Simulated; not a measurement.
# SrCl2: stiffness from strained cells, part 4 of 4

How stiff is the crystal, and how unevenly? Runs: cell and atoms relaxed (PAW); elastic constants (PAW); reference run (PAW); unstrained (PAW); in-plane strain -0.02, out-of-plane length and atoms relaxed (PAW); film at in-plane strain -0.02 (PAW); in-plane strain -0.01, out-of-plane length and atoms relaxed (PAW); film at in-plane strain -0.01 (PAW); in-plane strain -0.005, out-of-plane length and atoms relaxed (PAW); film at in-plane strain -0.005 (PAW); in-plane strain +0.005, out-of-plane length and atoms relaxed (PAW); film at in-plane strain +0.005 (PAW); in-plane strain +0.01, out-of-plane length and atoms relaxed (PAW); film at in-plane strain +0.01 (PAW); in-plane strain +0.02, out-of-plane length and atoms relaxed (PAW); film at in-plane strain +0.02 (PAW).

DFT r²SCAN.

### Step 17. In-plane strain +0.02, out-of-plane length and atoms relaxed, PAW

Input file input.yaml:

```yaml
crystal:
  lattice:
    - [3.56740817834, 3.56740817834, 0.0]
    - [-3.56740817834, 3.56740817834, 0.0]
    - [0.0, 3.56740817834, 3.45548949039]
  atoms:
    - { symbol: Sr, position: [0.0, 0.0, 0.0] }
    - { symbol: Cl, position: [0.25, 0.75, 0.5] }
    - { symbol: Cl, position: [0.75, 0.25, 0.5] }
kpoints:
  mp_grid: { grid: [6, 6, 6] }
scf:
  occupations: { method: fixed }
hamiltonian:
  xc: r2scan
  pseudopotentials: { kind: paw }
relax:
  f_tol: 0.002
  max_steps: 80
  cell: { fix: [a, b, gamma] }
output:
  forces: true
  stress: true
```

On the command line:

```bash
dft run input.yaml --threads 1 --pin off --max-ram 3072MiB --backend cpu --events-out ev --progress --plain --runs-dir out
```

The log of the run:

```text
Engine: dft
Pseudopotentials: kind: paw
Pseudopotential: Sr, paw, valence charge 10, recommended cutoff 500 eV (meta_gga), Sr.paw
Pseudopotential: Cl, paw, valence charge 7, recommended cutoff 500 eV (meta_gga), Cl.paw
Functional definition: r2SCAN
  parameter k0 = 0.174
  parameter k1 = 0.065
  parameter a1 = 4.9479
  exchange = r2scan_x(k0 = k0, k1 = k1, a1 = a1)
  correlation = r2scan_c
Crystal: 3 atoms, lattice volume = 87.952 Å³
Basis set: ecut = 500 eV, 2213 PW (Γ), exchange–correlation on 160×160×160 points (64 copies of the dense FFT grid, shifted against one another)
Bands: 16, of which v1, the nominal top of the filled ones, is band 12 counted from 1 (11 counted from 0)
Symmetry: 16 space group operations
Space group: I4/mmm (ITA 139), of the structure as read, at distance tolerance 4.4e-5 Å
k-points: 30 of 216
Non-local potential: Sr, projectors of the file, l = 0: 3, l = 1: 2, l = 2: 2
Non-local potential: Cl, projectors of the file, l = 0: 2, l = 1: 2, l = 2: 2
PAW form: soft (Blöchl's): semilocal exchange-correlation on the pseudo side does not see the compensation charge
PAW frozen core: Sr, regenerated for the run's functional (the file was generated under x = pbe(κ = 0.804, μ = 0.2195149727645171), c = pbe(β = 0.06672455060314922))
PAW frozen core: Cl, regenerated for the run's functional (the file was generated under x = pbe(κ = 0.804, μ = 0.2195149727645171), c = pbe(β = 0.06672455060314922))
PAW one-centre angular grid: Sr, 302 points (default); XC on 160 Gauss nodes
PAW one-centre angular grid: Cl, 302 points (default); XC on 160 Gauss nodes
Initial density: superposition of atomic densities (neutral atoms: chi_scale 0, normalization atom), corrected by the library's trained network
Initial wavefunctions: pseudopotential atomic-orbital guess
Functional: x = r2scan, c = r2scan; τ floored in thin density (d = 2e-4 eV/Å³)
SCF iter   1: F=—  HF=-5730.655625 eV  |F-HF|=—  |Δ(HF+E_count)|=         —  Δρ=3.95e-3  dr2=8.07e-3  dr2_τ=6.82e-3  ethr=1.77e-3  ⟨swp⟩=6.7  Hψ=2909  notcnv=0  defer=43
preconditioner: auto → none  [insulator: Δε(μ)=5.706 eV  Ē_g=14.869 eV  n_scr=14 (ndim 8)  ℏωp=18.6 eV  f_vac=0.095  ε∞_Penn≈2.6]
SCF iter   2: F=—  HF=-5730.698408 eV  |F-HF|=—  |Δ(HF+E_count)|=   4.28e-2  Δρ=1.91e-3  dr2=1.66e-3  dr2_τ=1.68e-4  ethr=3.36e-5  ⟨swp⟩=3.0  Hψ=1216  notcnv=0  defer=59
SCF iter   3: F=—  HF=-5730.698664 eV  |F-HF|=—  |Δ(HF+E_count)|=   2.56e-4  Δρ=5.35e-4  dr2=2.09e-4  dr2_τ=4.93e-5  ethr=6.91e-6  ⟨swp⟩=3.0  Hψ=899  notcnv=0  defer=60
SCF iter   4: F=—  HF=-5730.698625 eV  |F-HF|=—  |Δ(HF+E_count)|=   3.93e-5  Δρ=7.26e-5  dr2=1.98e-6  dr2_τ=6.19e-7  ethr=8.70e-7  ⟨swp⟩=2.0  Hψ=665  notcnv=0  defer=60
SCF iter   5: F=—  HF=-5730.698628 eV  |F-HF|=—  |Δ(HF+E_count)|=   3.75e-6  Δρ=1.93e-5  dr2=2.09e-7  dr2_τ=3.39e-8  ethr=8.25e-9  ⟨swp⟩=2.3  Hψ=837  notcnv=0  defer=16
SCF iter   6: F=-5730.698628 eV  HF=-5730.698628 eV  |F-HF|=5.91e-9  |Δ(HF+E_count)|=   2.96e-8  Δρ=2.90e-6  dr2=9.65e-9  dr2_τ=5.74e-9  ethr=4.17e-10  ⟨swp⟩=5.0  Hψ=1982  notcnv=0
SCF 1 converged in 6 iterations: F = -5730.698628 eV  dr2 = 9.65e-9
relax step   1: F+E_penalty+E_count = -5730.69862845 eV  Δ(F+E_penalty+E_count) = +0.000e0 eV  max|allowed force component| = 1.735e-18 eV/Å  Δτ_max = 0.0000 Å  P = -0.967 GPa  Ω = 87.952 Å³  fix = [a, b, gamma]  reactions: a -1.528, b -1.528 GPa  (6 SCF iters, dr2 threshold 1.00e-7 eV, accepted)
Crystal: 3 atoms, lattice volume = 88.126 Å³
Basis set: ecut = 500 eV, 2221 PW (Γ), exchange–correlation on 160×160×160 points (64 copies of the dense FFT grid, shifted against one another)
Initial density: handed on by an earlier stage of this run
Initial wavefunctions: those handed on with the density
iter 1 solved again at ethr=8.20e-8 eV; its pass at ethr=3.10e-3 eV (dr2=1.97e-5 eV) is discarded
SCF iter   1: F=—  HF=-5730.698602 eV  |F-HF|=—  |Δ(HF+E_count)|=         —  Δρ=8.05e-5  dr2=1.11e-5  dr2_τ=4.81e-5  ethr=8.20e-8  ⟨swp⟩=3.0  Hψ=2826  notcnv=0  defer=30
automatic band count: iteration 1 solves 15 bands in place of 16: the levels show a gap, and the empty bands left out lie too high to hold charge; the band table lists the bands solved (type scf.n_extra_bands for more)
preconditioner: auto → none  [insulator: Δε(μ)=5.675 eV  Ē_g=14.540 eV  n_scr=14 (ndim 8)  ℏωp=18.6 eV  f_vac=0.096  ε∞_Penn≈2.6]
SCF iter   2: F=—  HF=-5730.698706 eV  |F-HF|=—  |Δ(HF+E_count)|=   1.04e-4  Δρ=3.86e-5  dr2=1.82e-6  dr2_τ=1.35e-7  ethr=4.63e-8  ⟨swp⟩=2.0  Hψ=870  notcnv=0  defer=30
SCF iter   3: F=-5730.698706 eV  HF=-5730.698706 eV  |F-HF|=6.65e-8  |Δ(HF+E_count)|=   9.57e-9  Δρ=1.04e-5  dr2=5.77e-8  dr2_τ=1.34e-8  ethr=2.54e-10  ⟨swp⟩=4.6  Hψ=2429  notcnv=0
SCF 2 converged in 3 iterations: F = -5730.698706 eV  dr2 = 5.77e-8
relax step   2: F+E_penalty+E_count = -5730.69870633 eV  Δ(F+E_penalty+E_count) = -7.788e-5 eV  max|allowed force component| = 4.626e-18 eV/Å  Δτ_max = 0.0000 Å  P = -1.033 GPa  Ω = 88.126 Å³  energy of the carried Pulay correction = -1.531e-5 eV  fix = [a, b, gamma]  reactions: a -1.558, b -1.558 GPa  (3 SCF iters, dr2 threshold 6.09e-8 eV, accepted)
Initial wavefunctions: pseudopotential atomic-orbital guess (no wavefunctions were taken with the density)
iter 1 solved again at ethr=1.03e-7 eV; its pass at ethr=3.10e-3 eV (dr2=2.48e-5 eV) is discarded
SCF iter   1: F=—  HF=-5730.698722 eV  |F-HF|=—  |Δ(HF+E_count)|=         —  Δρ=1.30e-5  dr2=5.82e-8  dr2_τ=1.72e-8  ethr=1.03e-7  ⟨swp⟩=4.1  Hψ=4477  notcnv=0  defer=58
preconditioner: auto → none  [insulator: Δε(μ)=5.675 eV  Ē_g=14.824 eV  n_scr=14 (ndim 8)  ℏωp=18.6 eV  f_vac=0.096  ε∞_Penn≈2.6]
SCF iter   2: F=—  HF=-5730.698721 eV  |F-HF|=—  |Δ(HF+E_count)|=   7.64e-7  Δρ=6.52e-6  dr2=1.45e-8  dr2_τ=6.86e-9  ethr=2.42e-10  ⟨swp⟩=3.0  Hψ=990  notcnv=0  defer=52
SCF iter   3: F=—  HF=-5730.698721 eV  |F-HF|=—  |Δ(HF+E_count)|=   5.24e-8  Δρ=1.57e-6  dr2=2.53e-9  dr2_τ=4.75e-10  ethr=6.05e-11  ⟨swp⟩=2.0  Hψ=840  notcnv=0  defer=52
SCF iter   4: F=—  HF=-5730.698721 eV  |F-HF|=—  |Δ(HF+E_count)|=   1.01e-9  Δρ=3.77e-7  dr2=7.65e-11  dr2_τ=9.46e-12  ethr=1.05e-11  ⟨swp⟩=2.0  Hψ=662  notcnv=0  defer=52
SCF iter   5: F=-5730.698721 eV  HF=-5730.698721 eV  |F-HF|=1.36e-11  |Δ(HF+E_count)|=  2.55e-11  Δρ=1.53e-7  dr2=2.55e-11  dr2_τ=6.41e-12  ethr=1.00e-12  ⟨swp⟩=7.3  Hψ=2596  notcnv=0
SCF 3 converged in 5 iterations: F = -5730.698721 eV  dr2 = 2.55e-11
relax step   3: F+E_penalty+E_count = -5730.69872138 eV  Δ(F+E_penalty+E_count) = -1.505e-5 eV  max|allowed force component| = 2.602e-18 eV/Å  Δτ_max = 0.0000 Å  P = -1.033 GPa  Ω = 88.126 Å³  fix = [a, b, gamma]  reactions: a -1.558, b -1.558 GPa  stress off target by 1.53e-2 GPa on what of the cell is left free  SCF on the basis re-selected at this cell (its energy is not comparable with the rows above)  (5 SCF iters)
basis re-selected at this cell: Δ(F+E_penalty+E_count) = -1.505e-5 eV, ΔP = -0.000 GPa vs the last step (what re-selecting the basis moved, of the pressure what is left beyond the Pulay correction that the steps carried, after the strain that the cell walked since its last selection, with what the two solves' SCF thresholds leave and, on support functions, any second-order correction that the steps lacked; it is no measure of the basis error at this ecutwfc). This SCF's stress stands 1.53e-2 GPa from its target on what of the cell is left free (relax.cell.stress_tol is 5.00e-2 GPa) and its largest allowed force component is 2.60e-18 eV/Å (relax.f_tol is 2.00e-3 eV/Å): within both
SCF converged after 5 iterations
Free energy (F): -5730.698721 eV
Harris-Foulkes:  -5730.698721 eV  (|F-HF|=1.36e-11)
Internal energy: -5730.698721 eV  (E = F + TS)
E sigma→0 (E₀):  -5730.698721 eV
Fermi energy:    2.508043 eV
--- Per-component energies (eV) ---
  E_band       = -170.799824
  E_kinetic    = 566.917664
  E_local      = -1202.215239  (includes V_loc(G=0)·N_el)
  E_nonlocal   = 257.648306
  E_hartree    = 331.957589
  E_xc         = -372.833190
  E_vxc        = -448.421586  (∫ρ·V_xc dr)
  E_paw        = -4048.756039  (= ΣΔE_a)
  E_vpaw       = -32.292629  (= ΣTr[D̂ρ^β])
  E_aug_tail   = 0.000074  (compensation charges beyond the density's cutoff)
  E_vtau       = 23.648411  (kinetic-family band-sum trace: ∫τ·v_τ [+ j·A + Jᵃ·Aᵃ] dr)
  E_ewald      = -1262.999035
  E_core_change = -0.418850  (= ΣΔE_core)
  E_smearing   = -0.000000  (= −TS)
  E_closure    = -0.000000  (closes the sum)
  Σ components = -5730.698721   (vs F -5730.698721, Δ=0.00e0)
--- Forces (eV/Å), atoms counted from 1 ---
  atom   1  Sr    -0.00000000     0.00000000     0.00000000
  atom   2  Cl     0.00000000     0.00000000    -0.00000000
  atom   3  Cl    -0.00000000     0.00000000    -0.00000000
  max |Σ_I F_I| component: 5.20e-18 eV/Å
--- Stress (GPa, compression-positive) ---
       -1.557743      -0.000000       0.000000
       -0.000000      -1.557743      -0.000000
        0.000000      -0.000000       0.015288
  P = ⅓ Tr σ = -1.0334 GPa (-10.334 kbar)
--- Relaxed structure (2 steps of the walk, 2 accepted, 1 SCFs on fresh bases) ---
  F+E_penalty+E_count = -5730.69872138 eV   max|allowed force component| = 2.602e-18 eV/Å   (the final SCF, on the basis selected at the relaxed cell)
  cell:  # Å, volume = 88.1264 Å³
    - [3.56740817834, 3.56740817834, 0.0]
    - [-3.56740817834, 3.56740817834, 0.0]
    - [0.0, 3.56740817834, 3.4623445659883174]
  atoms:
    - { symbol: Sr, position: [8.154258053499485e-36, -4.7800823072238365e-36, 0.0] }
    - { symbol: Cl, position: [0.25, 0.75, 0.5] }
    - { symbol: Cl, position: [0.75, 0.25, 0.5] }
```

Wall time 17 s (1 thread of Intel Xeon Platinum 8375C at 2.90GHz (Ice Lake), shared host); peak memory 0.69 GiB.

Relaxation path:

```tsv
step	energy from step 1 (eV/cell)	largest force component (eV/Å)	pressure (GPa)	volume (Å³)
1	0.0000	0.0000	-0.97	87.95
2	-0.0001	0.0000	-1.03	88.13
3	-0.0001	0.0000	-1.03	88.13
```

Step 1 is the start. Step 3 repeats the geometry before on a plane-wave basis chosen anew for that cell, so the energy can jump there without any move; the table keeps such jumps.

| input's cell | before | after | change |
| --- | --- | --- | --- |
| a (Å) | 5.045 | 5.045 | +0.0 % |
| b (Å) | 5.045 | 5.045 | +0.0 % |
| c (Å) | 4.967 | 4.971 | +0.1 % |
| α (°) | 59.48 | 59.51 | +0.03° |
| β (°) | 59.48 | 59.51 | +0.03° |
| volume (Å³/atom) | 29.32 | 29.38 | +0.2 % |

### Step 18. Film at in-plane strain +0.02, PAW

Input file input.yaml:

```yaml
crystal:
  lattice:
    - [3.56740817834, 3.56740817834, 0.0]
    - [-3.56740817834, 3.56740817834, 0.0]
    - [0.0, 3.56740817834, 3.46234456599]
  atoms:
    - { symbol: Sr, position: [0.0, 0.0, 0.0] }
    - { symbol: Cl, position: [0.25, 0.75, 0.5] }
    - { symbol: Cl, position: [0.75, 0.25, 0.5] }
kpoints:
  mp_grid: { grid: [6, 6, 6] }
scf:
  occupations: { method: fixed }
  convergence: { dr2_threshold: 1.0e-10 }
hamiltonian:
  xc: r2scan
  pseudopotentials: { kind: paw }
output:
  forces: true
  stress: true
  eigenstates:
    kpoints:
      - [0.0, 0.0, 0.0]
      - [-0.5, 0.5, 0.0]
      - [-0.5, -0.5, -0.5]
      - [0.0, 0.0, -0.5]
      - [0.0, -0.5, -0.5]
      - [0.0, 0.5, 0.0]
      - [-0.5, 0.0, 0.0]
      - [-0.5, 0.0, -0.5]
  eigenvalues: true
```

On the command line:

```bash
dft run input.yaml --threads 1 --pin off --max-ram 3072MiB --backend cpu --events-out ev --progress --plain --runs-dir out
```

The log of the run, cut to the lines that bear on the results:

```text
[...]
[... 4 set-up lines as earlier in the session ...]
[...]
Crystal: 3 atoms, lattice volume = 88.126 Å³
Basis set: ecut = 500 eV, 2221 PW (Γ), exchange–correlation on 160×160×160 points (64 copies of the dense FFT grid, shifted against one another)
[...]
--- Stress (GPa, compression-positive) ---
       -1.557744      -0.000000       0.000000
        0.000000      -1.557744       0.000000
        0.000000       0.000000       0.015290
  P = ⅓ Tr σ = -1.0334 GPa (-10.334 kbar)
--- Band table (eV; the first three rows and the last of 30) ---
  k-point 0: bands = ["-31.5829", "-12.9462", "-12.9368", "-12.9368", "-11.3813", "-10.5769", "0.3069", "0.3931", "0.3931", "1.9751", "1.9751", "2.2077", "8.1825", "8.9859", "9.2107", "11.8240"]
[...]
```

Run time: 8.3 s. Hardware: 1 thread of Intel Xeon Platinum 8375C at 2.90GHz (Ice Lake), shared host; peak memory 0.67 GiB.

### Step 19. All runs together

| run | C11 | C12 | C44 | K | G | E | Poisson ratio |
| --- | --- | --- | --- | --- | --- | --- | --- |
| elastic constants, PAW | 73.8 | 19.4 | 9.9 | 37.5 | 15.1 | 39.8 | 0.323 |

Constants and moduli in GPa; K, G and E are Hill averages.

### Step 20. What came out

What follows sums up all 4 parts.

```
                           quantity           value
                          C11 (PAW)          74 GPa
                          C12 (PAW)          19 GPa
                          C44 (PAW)          10 GPa
    bulk, shear and Young's modulus  38, 15, 40 GPa
Debye temperature from sound speeds           236 K
         universal anisotropy index            1.34
```

**Reading.** All eigenvalues are positive, so the crystal is mechanically stable; by PAW K = 38 and G = 15 GPa, K/G = 2.49, on the ductile side of Pugh's rough line at 1.75, which was drawn for metals. Young's modulus runs from 27 to 66 GPa with direction. Cautions: frozen-core PAW files fitted under PBE, their cores solved anew for the functional of the run.
